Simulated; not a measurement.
# CH₈BNSi: one molecule under many settings

How do the results and run time of CH₈BNSi respond when the settings are drawn wide?

The runs use an electronic-structure code, Gaussian basis; the settings change from run to run.

### 1 The geometry

The structure was relaxed beforehand with PBE0-D4 in a triple-zeta def2 set.

12 atoms, charge 0, spin multiplicity 1.

Atoms are counted from 1 here; the program's logs count them from 0.

Bond lengths: B1–C2 1.510 Å, B1–Si4 2.056 Å, B1–H5 1.207 Å, B1–H6 1.209 Å, C2–N3 1.321 Å, C2–H7 1.091 Å, N3–H8 1.006 Å, N3–H9 1.008 Å, Si4–H10 1.489 Å, Si4–H11 1.495 Å, Si4–H12 1.494 Å. Angles: C2–B1–Si4 93.5°, C2–B1–H5 114.9°, C2–B1–H6 116.8°, Si4–B1–H5 99.8°, Si4–B1–H6 105.6°, H5–B1–H6 119.9°, B1–C2–N3 126.6°, B1–C2–H7 120.8°, N3–C2–H7 112.5°, C2–N3–H8 122.8°, C2–N3–H9 119.4°, H8–N3–H9 117.5°, B1–Si4–H10 107.9°, B1–Si4–H11 112.8°, B1–Si4–H12 114.5°, H10–Si4–H11 107.8°, H10–Si4–H12 107.2°, H11–Si4–H12 106.3°.

As a file:

```xyz
12
charge 0, multiplicity 1
B    -0.4468    0.9455   -0.3431
C     0.1637    0.4768    0.9554
N    -0.4200   -0.2705    1.8750
Si    0.4407   -0.5476   -1.4439
H     0.0875    1.9089   -0.8368
H    -1.6376    0.7829   -0.4767
H     1.2120    0.6768    1.1839
H     0.0844   -0.6905    2.6370
H    -1.3927   -0.5129    1.7716
H     0.0914   -0.3301   -2.8753
H    -0.0367   -1.9111   -1.0601
H     1.9312   -0.5834   -1.3528
```

### 2 B3LYP5/STO-3G

Set apart from the defaults: unrestricted orbitals, atoms shaken by 0.03 Å, a grid of angular degree 11.

in.yaml reads:

```yaml
crystal:
  periodic: [false, false, false]
  atoms:
    - {symbol: B, position_ang: [-0.418931, 0.948870, -0.334613]}
    - {symbol: C, position_ang: [0.141286, 0.484216, 0.967764]}
    - {symbol: N, position_ang: [-0.433291, -0.266067, 1.916862]}
    - {symbol: Si, position_ang: [0.474083, -0.559206, -1.485681]}
    - {symbol: H, position_ang: [0.090057, 1.938959, -0.772251]}
    - {symbol: H, position_ang: [-1.583838, 0.762561, -0.480724]}
    - {symbol: H, position_ang: [1.191436, 0.671466, 1.185142]}
    - {symbol: H, position_ang: [0.132028, -0.739444, 2.630339]}
    - {symbol: H, position_ang: [-1.429193, -0.513202, 1.735365]}
    - {symbol: H, position_ang: [0.117004, -0.357471, -2.893909]}
    - {symbol: H, position_ang: [-0.035344, -1.905562, -1.060405]}
    - {symbol: H, position_ang: [1.915014, -0.564622, -1.283627]}
basis:
  gaussian: {orbitals: STO-3G, final_grid: {core_spheres: 5, valence_spheres: 4, degree: 11}}
magnetization: {spin_polarized: true, initial_magnetization: 0}
hamiltonian: {xc: {name: B3LYP5}}
```

Started as:

```
> dft run in.yaml --threads 2 --pin off --events-out ev --progress --plain --max-ram 4352MiB
```

Standard output:

```text
Functional definition: B3LYP5
  name "B3LYP5"
  cite "Stephens, Devlin, Chabalowski & Frisch, J. Phys. Chem. 98, 11623 (1994) doi:10.1021/j100096a001"
  cite "Becke, Phys. Rev. A 38, 3098 (1988) doi:10.1103/PhysRevA.38.3098"
  cite "Lee, Yang & Parr, Phys. Rev. B 37, 785 (1988) doi:10.1103/PhysRevB.37.785"
  cite "Vosko, Wilk & Nusair, Can. J. Phys. 58, 1200 (1980) doi:10.1139/p80-159"
  parameter a0 = 0.2
  parameter ax = 0.72
  parameter ac = 0.81
  exchange = (1 - a0 - ax)*slater_x + ax*b88_x + a0*exact_x
  correlation = (1 - ac)*vwn5_c + ac*lyp_c
409 factors; integrals over basis functions are off by at most 8.3e-5 eV
mean field evaluation 1: about -11073.0837 eV, gradient 1.2e1 eV
mean field evaluation 2: about -11073.6637 eV, gradient 8.9e0 eV
mean field evaluation 4: about -11074.2190 eV, gradient 6.6e-1 eV
mean field evaluation 8: about -11074.1468 eV, gradient 1.8e-2 eV
mean field -11074.14679087 eV, -406.9673882380 hartree, gradient 8.8e-6 eV, S^2 0.000000; 0 other end points of the search recorded, 0 dependent functions left out
reference -11074.14729081 eV, -406.9674066106 hartree; 20, 20 occupied and 12, 12 virtual orbitals, 409 factors
Total energy: -11074.14729081 eV, -406.9674066106 hartree
```

Wall time 0.5 s (2 threads of AMD EPYC 7B13, shared host).

⟨S²⟩ 0.000.

### 3 B2PLYP/aug-cc-pVTZ

Set apart from the defaults: unrestricted orbitals.

in.yaml reads:

```yaml
crystal:
  periodic: [false, false, false]
  atoms:
    - {symbol: B, position_ang: [-0.446812, 0.945450, -0.343131]}
    - {symbol: C, position_ang: [0.163744, 0.476827, 0.955436]}
    - {symbol: N, position_ang: [-0.419986, -0.270518, 1.874994]}
    - {symbol: Si, position_ang: [0.440717, -0.547598, -1.443944]}
    - {symbol: H, position_ang: [0.087518, 1.908948, -0.836763]}
    - {symbol: H, position_ang: [-1.637632, 0.782902, -0.476679]}
    - {symbol: H, position_ang: [1.211987, 0.676810, 1.183863]}
    - {symbol: H, position_ang: [0.084375, -0.690536, 2.636953]}
    - {symbol: H, position_ang: [-1.392710, -0.512912, 1.771588]}
    - {symbol: H, position_ang: [0.091364, -0.330087, -2.875349]}
    - {symbol: H, position_ang: [-0.036670, -1.911115, -1.060061]}
    - {symbol: H, position_ang: [1.931207, -0.583372, -1.352803]}
basis:
  gaussian: {orbitals: aug-cc-pVTZ}
magnetization: {spin_polarized: true, initial_magnetization: 0}
hamiltonian: {xc: {name: B2PLYP}}
output: {forces: true}
```

Launched as before.

Standard output:

```text
Functional definition: B2PLYP
  name "B2PLYP"
  cite "Grimme, J. Chem. Phys. 124, 034108 (2006) doi:10.1063/1.2148954"
  cite "Becke, Phys. Rev. A 38, 3098 (1988) doi:10.1103/PhysRevA.38.3098"
  cite "Lee, Yang & Parr, Phys. Rev. B 37, 785 (1988) doi:10.1103/PhysRevB.37.785"
  parameter a = 0.53
  parameter c = 0.27
  exchange = (1 - a)*b88_x + a*exact_x
  correlation = (1 - c)*lyp_c + c*(mp2_os + mp2_ss)
2070 factors; integrals over basis functions are off by at most 1.5e-3 eV
mean field evaluation 1: about -11194.7031 eV, gradient 3.3e1 eV
mean field evaluation 2: about -11194.7732 eV, gradient 3.3e1 eV
mean field evaluation 4: about -11199.9294 eV, gradient 3.3e0 eV
mean field evaluation 8: about -11199.9918 eV, gradient 2.3e-1 eV
mean field evaluation 16: about -11199.9921 eV, gradient 1.4e-4 eV
mean field -11199.99214583 eV, -411.5921197320 hartree, gradient 8.4e-6 eV, S^2 0.000000; 0 other end points of the search recorded, 0 dependent functions left out
8 core orbitals not correlated: weight in the atoms' cores, before any rotation towards them, 1.000 or more for the frozen orbitals, at most 0.000 for the correlated occupied ones
reference -11199.99237094 eV, -411.5921280044 hartree; 12, 12 occupied and 352, 352 virtual orbitals, 2070 factors
second order -21.46156704 eV of doubles, -0.00000000 eV of singles
the calculation of the forces begins
Total energy: -11205.78699404 eV, -411.8050764756 hartree
Atom 0 at    -0.446812     0.945450    -0.343131 Å, force    -0.128244     0.197147    -0.080511 eV/Å
Atom 1 at     0.163744     0.476827     0.955436 Å, force     0.282103     0.249406    -0.109591 eV/Å
Atom 2 at    -0.419986    -0.270518     1.874994 Å, force    -0.164645    -0.215834     0.252141 eV/Å
Atom 3 at     0.440717    -0.547598    -1.443944 Å, force     0.106720    -0.191325    -0.215531 eV/Å
Atom 4 at     0.087518     1.908948    -0.836763 Å, force    -0.075984    -0.102875     0.071768 eV/Å
Atom 5 at    -1.637632     0.782902    -0.476679 Å, force     0.130930     0.023322     0.031358 eV/Å
Atom 6 at     1.211987     0.676810     1.183863 Å, force    -0.118545    -0.030989    -0.018046 eV/Å
Atom 7 at     0.084375    -0.690536     2.636953 Å, force    -0.019400     0.006755    -0.019214 eV/Å
Atom 8 at    -1.392710    -0.512912     1.771588 Å, force     0.026005     0.003337     0.018444 eV/Å
Atom 9 at     0.091364    -0.330087    -2.875349 Å, force     0.024603    -0.020186     0.084904 eV/Å
Atom 10 at    -0.036670    -1.911115    -1.060061 Å, force     0.022632     0.076095    -0.014243 eV/Å
Atom 11 at     1.931207    -0.583372    -1.352803 Å, force    -0.086174     0.005144    -0.001479 eV/Å
Dipole moment:     0.041074    -0.316154     0.923344 e Å
```

Run time: 94 s. Hardware: 2 threads of AMD EPYC 7B13, shared host; peak memory 2 GiB.

Largest force 0.392 eV/Å, dipole 4.69 D, ⟨S²⟩ 0.000.

### 4 B3LYP5/def2-SVP

Options: charge +1, multiplicity 2, relativity set to none, high accuracy.

in.yaml, as its differences from that of step 3:

```diff
@@ -16,5 +16,6 @@
 basis:
-  gaussian: {orbitals: aug-cc-pVTZ}
-magnetization: {spin_polarized: true, initial_magnetization: 0}
-hamiltonian: {xc: {name: B2PLYP}}
-output: {forces: true}
+  gaussian: {orbitals: def2-SVP}
+total_charge: 1
+magnetization: {spin_polarized: true, initial_magnetization: 1}
+hamiltonian: {xc: {name: B3LYP5}, pseudopotentials: {relativity: none}}
+accuracy: high
```

Same command.

Standard output:

```text
Functional definition: B3LYP5
  name "B3LYP5"
  cite "Stephens, Devlin, Chabalowski & Frisch, J. Phys. Chem. 98, 11623 (1994) doi:10.1021/j100096a001"
  cite "Becke, Phys. Rev. A 38, 3098 (1988) doi:10.1103/PhysRevA.38.3098"
  cite "Lee, Yang & Parr, Phys. Rev. B 37, 785 (1988) doi:10.1103/PhysRevB.37.785"
  cite "Vosko, Wilk & Nusair, Can. J. Phys. 58, 1200 (1980) doi:10.1139/p80-159"
  parameter a0 = 0.2
  parameter ax = 0.72
  parameter ac = 0.81
  exchange = (1 - a0 - ax)*slater_x + ax*b88_x + a0*exact_x
  correlation = (1 - ac)*vwn5_c + ac*lyp_c
2405 factors; integrals over basis functions are off by at most 3.8e-9 eV
mean field evaluation 1: about -11176.4644 eV, gradient 5.2e1 eV
mean field evaluation 2: about -11111.2349 eV, gradient 1.1e2 eV
mean field evaluation 4: about -11192.0332 eV, gradient 1.6e1 eV
mean field evaluation 8: about -11193.6827 eV, gradient 5.6e-1 eV
mean field evaluation 16: about -11193.6855 eV, gradient 1.3e-3 eV
mean field evaluation 32: about -11193.6855 eV, gradient 7.4e-8 eV
mean field -11193.68549581 eV, -411.3603546185 hartree, gradient 7.4e-8 eV, S^2 0.758321; 0 other end points of the search recorded, 0 dependent functions left out
reference -11193.68554077 eV, -411.3603562707 hartree; 20, 19 occupied and 80, 81 virtual orbitals, 2405 factors
Total energy: -11193.68554077 eV, -411.3603562707 hartree
```

Wall time 9 s (2 threads of AMD EPYC 7B13, shared host); peak memory 0.57 GiB.

⟨S²⟩ 0.758.

### 5 SPW92/def2-TZVPP

Set apart from the defaults: multiplicity 3.

in.yaml, as its differences from that of step 4:

```diff
@@ -16,6 +16,5 @@
 basis:
-  gaussian: {orbitals: def2-SVP}
-total_charge: 1
-magnetization: {spin_polarized: true, initial_magnetization: 1}
-hamiltonian: {xc: {name: B3LYP5}, pseudopotentials: {relativity: none}}
-accuracy: high
+  gaussian: {orbitals: def2-TZVPP}
+magnetization: {spin_polarized: true, initial_magnetization: 2}
+hamiltonian: {xc: {name: SPW92}}
+output: {forces: true}
```

Launched as before.

Standard output:

```text
Functional definition: SPW92
  name "SPW92"
  cite "Dirac, Proc. Camb. Phil. Soc. 26, 376 (1930) doi:10.1017/S0305004100016108"
  cite "Slater, Phys. Rev. 81, 385 (1951) doi:10.1103/PhysRev.81.385"
  cite "Perdew & Wang, Phys. Rev. B 45, 13244 (1992) doi:10.1103/PhysRevB.45.13244"
  exchange = slater_x
  correlation = pw_c
1264 factors; their error is unknown
mean field evaluation 1: about -11132.5161 eV, gradient 5.2e1 eV
mean field evaluation 2: about -11076.9437 eV, gradient 1.0e2 eV
mean field evaluation 4: about -11145.1015 eV, gradient 9.9e0 eV
mean field evaluation 8: about -11145.6818 eV, gradient 1.2e-1 eV
mean field evaluation 16: about -11145.6585 eV, gradient 4.5e-3 eV
mean field -11145.65848022 eV, -409.5953943494 hartree, gradient 1.6e-5 eV, S^2 2.002700; 2 other end points of the search recorded, 0 dependent functions left out
the calculation of the forces begins
reference -11145.65852475 eV, -409.5953959859 hartree; 21, 19 occupied and 226, 228 virtual orbitals, 1264 factors
Total energy: -11145.65852475 eV, -409.5953959859 hartree
Atom 0 at    -0.446812     0.945450    -0.343131 Å, force    -0.973293     0.953322     0.167679 eV/Å
Atom 1 at     0.163744     0.476827     0.955436 Å, force     2.745735     0.653575    -0.375369 eV/Å
Atom 2 at    -0.419986    -0.270518     1.874994 Å, force    -1.522910    -1.179728     1.187436 eV/Å
Atom 3 at     0.440717    -0.547598    -1.443944 Å, force     0.204449    -0.531682    -0.590392 eV/Å
Atom 4 at     0.087518     1.908948    -0.836763 Å, force     0.062480    -0.014129    -0.543316 eV/Å
Atom 5 at    -1.637632     0.782902    -0.476679 Å, force    -0.125986    -0.079975    -0.268279 eV/Å
Atom 6 at     1.211987     0.676810     1.183863 Å, force     0.161293     0.161345     0.012148 eV/Å
Atom 7 at     0.084375    -0.690536     2.636953 Å, force     0.139007    -0.041950     0.467942 eV/Å
Atom 8 at    -1.392710    -0.512912     1.771588 Å, force    -0.447445    -0.302941    -0.024246 eV/Å
Atom 9 at     0.091364    -0.330087    -2.875349 Å, force    -0.085455    -0.027095    -0.515886 eV/Å
Atom 10 at    -0.036670    -1.911115    -1.060061 Å, force    -0.179661     0.082592     0.245325 eV/Å
Atom 11 at     1.931207    -0.583372    -1.352803 Å, force     0.021786     0.326667     0.236959 eV/Å
Dipole moment:    -0.006646    -0.375357     0.563258 e Å
```

Wall time 4.5 s (2 threads of AMD EPYC 7B13, shared host).

Largest force 2.847 eV/Å, dipole 3.25 D, ⟨S²⟩ 2.003.

(Part 1 of 2 ends here.)
